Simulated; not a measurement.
This script for a test of the smearing width of Sn₃Se, space group Pm-3m with the Python package of the program (0.2.0) holds a mistake.

`smear_sn3se.py`
```python
import dft


def main() -> None:
    sn3se = (
        dft.Lattice.of((4.74188, 0.0, 0.0), (0.0, 4.74188, 0.0), (0.0, 0.0, 4.74188))
        .atom("Sn", (0.0, 0.5, 0.5))
        .atom("Sn", (0.5, 0.0, 0.5))
        .atom("Sn", (0.5, 0.5, 0.0))
        .atom("Se", (0.0, 0.0, 0.0))
    )

    job = (
        sn3se.calculation()
        .scf(tolerance=1e-08)
        .basis(30 * dft.bohr)
        .kpoints(density=3.4)
        .functional(dft.Functional.PBE)
        .stress()
    )

    rows = []
    for value in [0.5, 0.3, 0.2, 0.1]:
        summary = job.occupations("gaussian", width=value).run().report
        rows.append((value, summary["free_energy_ev"] / len(summary["lattice"]["sites"]), summary["n_iterations"], sum(summary["stress_gpa"][i][i] for i in range(3)) / 3, summary["n_kpoints"]))

    print("  width (eV)   F/atom (eV)    iterations       P (GPa)      k-points")
    for row in rows:
        print(f"{str(row[0]):>12s}  {row[1]:12.5f}  {row[2]:12d}  {row[3]:12.3f}  {row[4]:12d}")

    for row in rows[:-1]:
        shift = 1000 * (row[1] - rows[-1][1])
        print(f"{row[0]}: {shift:+.2f} meV/atom" + ("  (within 2 meV)" if abs(shift) < 2 else ""))


if __name__ == "__main__":
    main()
```

`python smear_sn3se.py` gives:
```text
Traceback (most recent call last):
  File "smear_sn3se.py", line 37, in <module>
    main()
    ~~~~^^
  File "smear_sn3se.py", line 16, in main
    .basis(30 * dft.bohr)
     ~~~~~^^^^^^^^^^^^^^^^^^
  ...
dft.errors.InputError: .basis: cutoff is an energy (a number in eV, or e.g. 30 * az.Ry), got a length: Length(angstrom=15.87531632709)
```
(Library frames cut from the traceback.)

Find the fault and give the corrected script.

The fault: the cutoff is given as a length, not an energy. Mended:

Script `smear_sn3se.py`:
```python
import dft


def main() -> None:
    sn3se = (
        dft.Lattice.of((4.74188, 0.0, 0.0), (0.0, 4.74188, 0.0), (0.0, 0.0, 4.74188))
        .atom("Sn", (0.0, 0.5, 0.5))
        .atom("Sn", (0.5, 0.0, 0.5))
        .atom("Sn", (0.5, 0.5, 0.0))
        .atom("Se", (0.0, 0.0, 0.0))
    )

    job = (
        sn3se.calculation()
        .scf(tolerance=1e-08)
        .basis(18 * dft.Ha)
        .kpoints(density=3.4)
        .functional(dft.Functional.PBE)
        .stress()
    )

    rows = []
    for value in [0.5, 0.3, 0.2, 0.1]:
        summary = job.occupations("gaussian", width=value).run().report
        rows.append((value, summary["free_energy_ev"] / len(summary["lattice"]["sites"]), summary["n_iterations"], sum(summary["stress_gpa"][i][i] for i in range(3)) / 3, summary["n_kpoints"]))

    print("  width (eV)   F/atom (eV)    iterations       P (GPa)      k-points")
    for row in rows:
        print(f"{str(row[0]):>12s}  {row[1]:12.5f}  {row[2]:12d}  {row[3]:12.3f}  {row[4]:12d}")

    for row in rows[:-1]:
        shift = 1000 * (row[1] - rows[-1][1])
        print(f"{row[0]}: {shift:+.2f} meV/atom" + ("  (within 2 meV)" if abs(shift) < 2 else ""))


if __name__ == "__main__":
    main()
```

The mended script runs so:

Output of `python smear_sn3se.py`:
```text
DeckWarning: output.stress: scf.convergence.dr2_threshold = 1e-8 eV is looser than the 4e-10 eV advised for a printed stress (1e-10 eV for each atom of the cell: 4). What an SCF threshold leaves in a stress goes as its square root, and in the free energy as the threshold itself, and one threshold admits the most on a [...]
  width (eV)   F/atom (eV)    iterations       P (GPa)      k-points
         0.5   -5885.41570             8         0.324            10
         0.3   -5885.39160             8         0.411            10
         0.2   -5885.38409             8         0.523            10
         0.1   -5885.37970             8         0.676            10
0.5: -36.00 meV/atom
0.3: -11.90 meV/atom
0.2: -4.40 meV/atom
```
(Warnings from the package without file and line, shortened.)

Reading the output:
- The free energy holds a sizeable smearing term, which stands for no physical temperature.
- The narrowest width needs the finest mesh, so the last row is no converged reference.
- Pressure is positive in compression.
- The structure comes from a database of computed cells and needn't be a stable or known phase.

(Lines on the test bed's own set-up are left out of the output.)
